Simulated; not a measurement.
# Co3W: tests of the settings

Aim, for Co3W: sweep the length of the Broyden history.

Method: DFT PBEsol, scalar-relativistic, plane waves, PAW.

4 further runs of the same task are left out: 3 that didn't finish, 1 set aside as unsound or not needed. Runs told in other sessions of the task aren't counted.

## 1. The structure to begin with

The structure is cubic, space group Pm-3m (No. 221). Conventional cell: a = 3.567 Å, b = 3.567 Å, c = 3.567 Å, α = 90.00°, β = 90.00°, γ = 90.00°. Around Co (site symmetry 4/mmm) lie 8 Co at 2.52 Å and 4 W at 2.52 Å. Around W (site symmetry m-3m) lie 12 Co at 2.52 Å.

Structure file:

```
CELL_PARAMETERS angstrom
3.56687 0.00000 0.00000
0.00000 3.56687 0.00000
0.00000 0.00000 3.56687
ATOMIC_POSITIONS crystal
Co 0.50000 0.50000 0.00000
Co 0.50000 0.00000 0.50000
Co 0.00000 0.50000 0.50000
W 0.00000 0.00000 0.00000
```

The structure comes from the Materials Project (structure only); it is used as listed.

## 2. The base run, which the others are set against

Contents of input.yaml:

```yaml
crystal:
  lattice:
    - [3.5668730067, 0.0, 0.0]
    - [0.0, 3.5668730067, 0.0]
    - [0.0, 0.0, 3.5668730067]
  atoms:
    - { symbol: Co, position: [0.5, 0.5, 0.0], spin: -0.24 }
    - { symbol: Co, position: [0.5, 0.0, 0.5], spin: -0.24 }
    - { symbol: Co, position: [0.0, 0.5, 0.5], spin: -0.24 }
    - { symbol: W, position: [0.0, 0.0, 0.0] }
basis:
  ecutwfc: 420
kpoints:
  mp_grid: { grid: [12, 12, 12] }
hamiltonian:
  xc: pbesol
scf:
  occupations: { method: gaussian, width: 0.1 }
output:
  forces: true
  stress: true
  eigenvalues: true
  populations: true
  write_density: true
  write_potential: true
  elf: true
  volumetric_format: npy
magnetization:
  spin_polarized: true
```


## 3. Length of the Broyden history: 1

Contents of input.yaml:

```yaml
crystal:
  lattice:
    - [3.5668730067, 0.0, 0.0]
    - [0.0, 3.5668730067, 0.0]
    - [0.0, 0.0, 3.5668730067]
  atoms:
    - { symbol: Co, position: [0.5, 0.5, 0.0], spin: -0.27 }
    - { symbol: Co, position: [0.5, 0.0, 0.5], spin: -0.27 }
    - { symbol: Co, position: [0.0, 0.5, 0.5], spin: -0.27 }
    - { symbol: W, position: [0.0, 0.0, 0.0] }
basis:
  ecutwfc: 420
kpoints:
  mp_grid: { grid: [12, 12, 12] }
hamiltonian:
  xc: pbesol
scf:
  occupations: { method: gaussian, width: 0.1 }
  mixing: { ndim: 1, algorithm: broyden }
  max_iter: 120
  lower_state_search: "off"
  initial_density: { chi_scale: 0, normalization: atom }
output:
  forces: true
  stress: true
  eigenvalues: true
  populations: true
magnetization:
  spin_polarized: true
```

The run is started by

```bash
$ dft run input.yaml --threads 1 --pin off --max-ram 2560MiB --backend cpu --events-out ev --progress --plain --runs-dir out
```

What it wrote, shortened:

```text
Warning: RAYON_NUM_THREADS=1 ignored (pool sized by the plan → 1); use --threads N
[...]
Pseudopotentials: kind: paw
Pseudopotential: Co, paw, valence charge 17, recommended cutoff 420 eV (normal), Co.paw
Pseudopotential: W, paw, valence charge 14, recommended cutoff 420 eV (normal), W.paw
Functional definition: PBEsol
[...]
Crystal: 4 atoms, lattice volume = 45.380 Å³
Basis set: ecut = 420 eV, 895 PW (Γ), exchange–correlation on 48×48×48 points (8 copies of the dense FFT grid, shifted against one another)
Bands: 40, of which v1, the nominal top of the filled ones, is band 33 counted from 1 (32 counted from 0)
Symmetry: 48 space group operations
Space group: Pm-3m (ITA 221), of the structure as read, at distance tolerance 3.6e-5 Å
Magnetic group: BNS 221.92 (UNI 1594), of the structure as read, at distance tolerance 3.6e-5 Å
k-points: 84 of 1728
[...]
Starting moments: Σ|m| = 0.81 μB on 3 of 4 sites
[...]
SCF iter   1: F=—  HF=-25537.459871 eV  |F-HF|=—  |Δ(HF+E_count)|=         —  Δρ=4.99e-2 (↑4.99e-2 ↓4.65e-2)  dr2=7.65e0  dr2_m=1.71e-2  M=-0.482 μB ∫|m|=0.656 μB  β_m=0.30  ethr=3.10e-3  ⟨swp⟩=5.0  Hψ=20748  notcnv=0
[...]
spin=Collinear: Kerker preconditioning applied to the charge; magnetization (m = ρ↑ − ρ↓) channel mixes plain (no charge-response kernel on spin).
[...]
this state was not tested for a lower state beside it, because the mixer in use, unlike msr1, does not test its closes by its own steps (another_mixer; see scf.mixing.algorithm and scf.lower_state_search)
SCF converged after 44 iterations
Magnetization: -0.5996 μB (32.2002 up, 32.7998 down)
Absolute magnetization: 0.9089 μB (∫|ρ↑−ρ↓|, with the PAW one-centre terms)
Spin contamination: 0.0118 ħ² per cell (⟨S²⟩ above its minimum at these occupations)
Per-site moments (μB) at R_I (Å): [(-0.24879929435876827, 1.0403910374008882), (-0.24879929435876805, 1.0403910374008882), (-0.24879929435876807, 1.0403910374008882), (0.0739294974417272, 1.0403910374008882)]
Free energy (F): -25535.926468 eV
[...]
E sigma→0 (E₀):  -25535.919181 eV
Entropy (-TS):   -0.014574 eV (-3.644 meV/atom)
Fermi energy:    21.355844 eV
[...]
--- Forces (eV/Å), atoms counted from 1 ---
  atom   1  Co     0.00000000    -0.00000000     0.00000000
  atom   2  Co    -0.00000000    -0.00000000    -0.00000000
  atom   3  Co     0.00000000     0.00000000    -0.00000000
  atom   4  W     -0.00000000     0.00000000    -0.00000000
[...]
--- Stress (GPa, compression-positive) ---
       -4.068244       0.000000       0.000000
       -0.000000      -4.068244       0.000000
        0.000000       0.000000      -4.068244
  P = ⅓ Tr σ = -4.0682 GPa (-40.682 kbar)
--- Band table (eV; the first three rows and the last of 168) ---
[...]
--- Löwdin populations: 4 sites ---
  site symbol       q [e]    m [muB]
     0     Co     16.7626    -0.2499
     1     Co     16.7626    -0.2499
     2     Co     16.7626    -0.2499
     3      W     13.9474     0.1174
  spilling = 0.011766 (of n_electrons = 65.000000)
```

Run time: 34 s. Hardware: 1 thread of Intel Xeon 6975P-C (Granite Rapids), shared host; peak memory 0.51 GiB.

Result: -6383.9798 eV/atom at zero smearing, pressure -4.07 GPa and no gap on the mesh. Site moments in spheres: Co -0.25 (×3), W +0.07 μB; cell moment -0.60 μB. The log warns that the state wasn't tested for a lower one.

## 4. Length of the Broyden history: 2

Changes to input.yaml since step 3:

```diff
@@ -18,3 +18,3 @@
   occupations: { method: gaussian, width: 0.1 }
-  mixing: { ndim: 1, algorithm: broyden }
+  mixing: { ndim: 2, algorithm: broyden }
   max_iter: 120
```

The run is started by

```bash
$ dft run input.yaml --threads 1 --pin off --max-ram 2560MiB --backend cpu --events-out ev --progress --plain --runs-dir out
```

What it wrote, shortened:

```text
Warning: RAYON_NUM_THREADS=1 ignored (pool sized by the plan → 1); use --threads N
[...]
[... 4 set-up lines as earlier in the session ...]
[...]
Crystal: 4 atoms, lattice volume = 45.380 Å³
Basis set: ecut = 420 eV, 895 PW (Γ), exchange–correlation on 48×48×48 points (8 copies of the dense FFT grid, shifted against one another)
Bands: 40, of which v1, the nominal top of the filled ones, is band 33 counted from 1 (32 counted from 0)
[... 2 set-up lines as earlier in the session ...]
Magnetic group: BNS 221.92 (UNI 1594), of the structure as read, at distance tolerance 3.6e-5 Å
k-points: 84 of 1728
[...]
Starting moments: Σ|m| = 0.81 μB on 3 of 4 sites
[...]
Free energy (F): -25535.926468 eV
[...]
E sigma→0 (E₀):  -25535.919187 eV
Entropy (-TS):   -0.014564 eV (-3.641 meV/atom)
Fermi energy:    21.355867 eV
[...]
--- Forces (eV/Å), atoms counted from 1 ---
  atom   1  Co     0.00000000     0.00000000     0.00000000
  atom   2  Co     0.00000000    -0.00000000    -0.00000000
  atom   3  Co     0.00000000    -0.00000000    -0.00000000
  atom   4  W     -0.00000000     0.00000000    -0.00000000
[...]
--- Stress (GPa, compression-positive) ---
       -4.067695      -0.000000      -0.000000
        0.000000      -4.067695       0.000000
        0.000000       0.000000      -4.067695
  P = ⅓ Tr σ = -4.0677 GPa (-40.677 kbar)
--- Band table (eV; the first three rows and the last of 168) ---
[...]
--- Löwdin populations: 4 sites ---
  site symbol       q [e]    m [muB]
     0     Co     16.7626    -0.2502
     1     Co     16.7626    -0.2502
     2     Co     16.7626    -0.2502
     3      W     13.9474     0.1175
  spilling = 0.011766 (of n_electrons = 65.000000)
```

It took 18 s on 1 thread of Intel Xeon 6975P-C (Granite Rapids), shared host; peak memory 0.52 GiB.

Read-out: -6383.9798 eV/atom at zero smearing, pressure -4.07 GPa and no gap on the mesh. Site moments in spheres: Co -0.25 (×3), W +0.07 μB; cell moment -0.60 μB. The log warns that the state wasn't tested for a lower one.

## 5. Length of the Broyden history set to 3

Changes to input.yaml since step 4:

```diff
@@ -18,3 +18,3 @@
   occupations: { method: gaussian, width: 0.1 }
-  mixing: { ndim: 2, algorithm: broyden }
+  mixing: { ndim: 3, algorithm: broyden }
   max_iter: 120
```

The run is started by

```bash
$ dft run input.yaml --threads 1 --pin off --max-ram 2560MiB --backend cpu --events-out ev --progress --plain --runs-dir out
```

What it wrote, shortened:

```text
Warning: RAYON_NUM_THREADS=1 ignored (pool sized by the plan → 1); use --threads N
[...]
[... 4 set-up lines as earlier in the session ...]
[...]
Crystal: 4 atoms, lattice volume = 45.380 Å³
Basis set: ecut = 420 eV, 895 PW (Γ), exchange–correlation on 48×48×48 points (8 copies of the dense FFT grid, shifted against one another)
Bands: 40, of which v1, the nominal top of the filled ones, is band 33 counted from 1 (32 counted from 0)
[... 2 set-up lines as earlier in the session ...]
Magnetic group: BNS 221.92 (UNI 1594), of the structure as read, at distance tolerance 3.6e-5 Å
k-points: 84 of 1728
[...]
Starting moments: Σ|m| = 0.81 μB on 3 of 4 sites
[...]
Free energy (F): -25535.926468 eV
[...]
E sigma→0 (E₀):  -25535.919183 eV
Entropy (-TS):   -0.014571 eV (-3.643 meV/atom)
Fermi energy:    21.355840 eV
[...]
--- Forces (eV/Å), atoms counted from 1 ---
  atom   1  Co     0.00000000    -0.00000000     0.00000000
  atom   2  Co     0.00000000    -0.00000000     0.00000000
  atom   3  Co     0.00000000    -0.00000000     0.00000000
  atom   4  W     -0.00000000     0.00000000    -0.00000000
[...]
--- Stress (GPa, compression-positive) ---
       -4.068082      -0.000000       0.000000
       -0.000000      -4.068082       0.000000
        0.000000       0.000000      -4.068082
  P = ⅓ Tr σ = -4.0681 GPa (-40.681 kbar)
--- Band table (eV; the first three rows and the last of 168) ---
[...]
--- Löwdin populations: 4 sites ---
  site symbol       q [e]    m [muB]
     0     Co     16.7626    -0.2500
     1     Co     16.7626    -0.2500
     2     Co     16.7626    -0.2500
     3      W     13.9474     0.1174
  spilling = 0.011766 (of n_electrons = 65.000000)
```

Wall time 23 s (1 thread of Intel Xeon 6975P-C (Granite Rapids), shared host); peak memory 0.51 GiB.

This run gives -6383.9798 eV/atom at zero smearing, pressure -4.07 GPa and no gap on the mesh. Site moments in spheres: Co -0.25 (×3), W +0.07 μB; cell moment -0.60 μB. The log warns that the state wasn't tested for a lower one.

## 6. Length of the Broyden history: 16

Changes to input.yaml since step 5:

```diff
@@ -18,3 +18,3 @@
   occupations: { method: gaussian, width: 0.1 }
-  mixing: { ndim: 3, algorithm: broyden }
+  mixing: { ndim: 16, algorithm: broyden }
   max_iter: 120
```

The run is started by

```bash
$ dft run input.yaml --threads 1 --pin off --max-ram 2560MiB --backend cpu --events-out ev --progress --plain --runs-dir out
```

What it wrote, shortened:

```text
Warning: RAYON_NUM_THREADS=1 ignored (pool sized by the plan → 1); use --threads N
[...]
[... 4 set-up lines as earlier in the session ...]
[...]
Crystal: 4 atoms, lattice volume = 45.380 Å³
Basis set: ecut = 420 eV, 895 PW (Γ), exchange–correlation on 48×48×48 points (8 copies of the dense FFT grid, shifted against one another)
Bands: 40, of which v1, the nominal top of the filled ones, is band 33 counted from 1 (32 counted from 0)
[... 2 set-up lines as earlier in the session ...]
Magnetic group: BNS 221.92 (UNI 1594), of the structure as read, at distance tolerance 3.6e-5 Å
k-points: 84 of 1728
[...]
Starting moments: Σ|m| = 0.81 μB on 3 of 4 sites
[...]
Free energy (F): -25535.926468 eV
[...]
E sigma→0 (E₀):  -25535.919187 eV
Entropy (-TS):   -0.014563 eV (-3.641 meV/atom)
Fermi energy:    21.355846 eV
[...]
--- Forces (eV/Å), atoms counted from 1 ---
  atom   1  Co     0.00000000    -0.00000000     0.00000000
  atom   2  Co     0.00000000    -0.00000000    -0.00000000
  atom   3  Co     0.00000000     0.00000000    -0.00000000
  atom   4  W     -0.00000000     0.00000000    -0.00000000
[...]
--- Stress (GPa, compression-positive) ---
       -4.067564      -0.000000       0.000000
       -0.000000      -4.067564       0.000000
        0.000000       0.000000      -4.067564
  P = ⅓ Tr σ = -4.0676 GPa (-40.676 kbar)
--- Band table (eV; the first three rows and the last of 168) ---
[...]
--- Löwdin populations: 4 sites ---
  site symbol       q [e]    m [muB]
     0     Co     16.7626    -0.2502
     1     Co     16.7626    -0.2502
     2     Co     16.7626    -0.2502
     3      W     13.9474     0.1176
  spilling = 0.011766 (of n_electrons = 65.000000)
```

It took 30 s on 1 thread of Intel Xeon 6975P-C (Granite Rapids), shared host; peak memory 0.51 GiB.

Result: -6383.9798 eV/atom at zero smearing, pressure -4.07 GPa and no gap on the mesh. Site moments in spheres: Co -0.25 (×3), W +0.07 μB; cell moment -0.60 μB. The log warns that the state wasn't tested for a lower one.

## 7. The sweep of the length of the Broyden history side by side

All start from plain superposed atomic densities. The mixer is switched to Broyden's for this series.

```tsv
length of the Broyden history	converged	SCF cycles	energy above the lowest (meV/atom)	CPU time
1	yes	44	0.00	34 s
2	yes	23	0.00	18 s
3	yes	25	0.00	23 s
16	yes	32	0.00	30 s
```

CPU times come from a shared host, so they are rough.

Residual dr2 (eV) at cycles 1, 3, 5 and 9:

```tsv
length of the Broyden history	1	3	5	9
1	7.7e+00	9.1e-01	6.5e-02	1.4e-03
2	7.7e+00	9.1e-01	1.7e-02	5.4e-05
3	7.7e+00	9.1e-01	4.3e-01	1.1e-05
16	7.7e+00	9.1e-01	4.3e-01	4.7e-04
```

## 8. What came out

| quantity | value |
| --- | --- |
| fewest cycles, length of the Broyden history | 23 with 2 |

For the length of the Broyden history, the fewest cycles, 23, come with 2; the most, 44, with 1. All converged runs end on the same energy: here the setting changes the path, not the answer. The runs treat W without spin-orbit coupling.
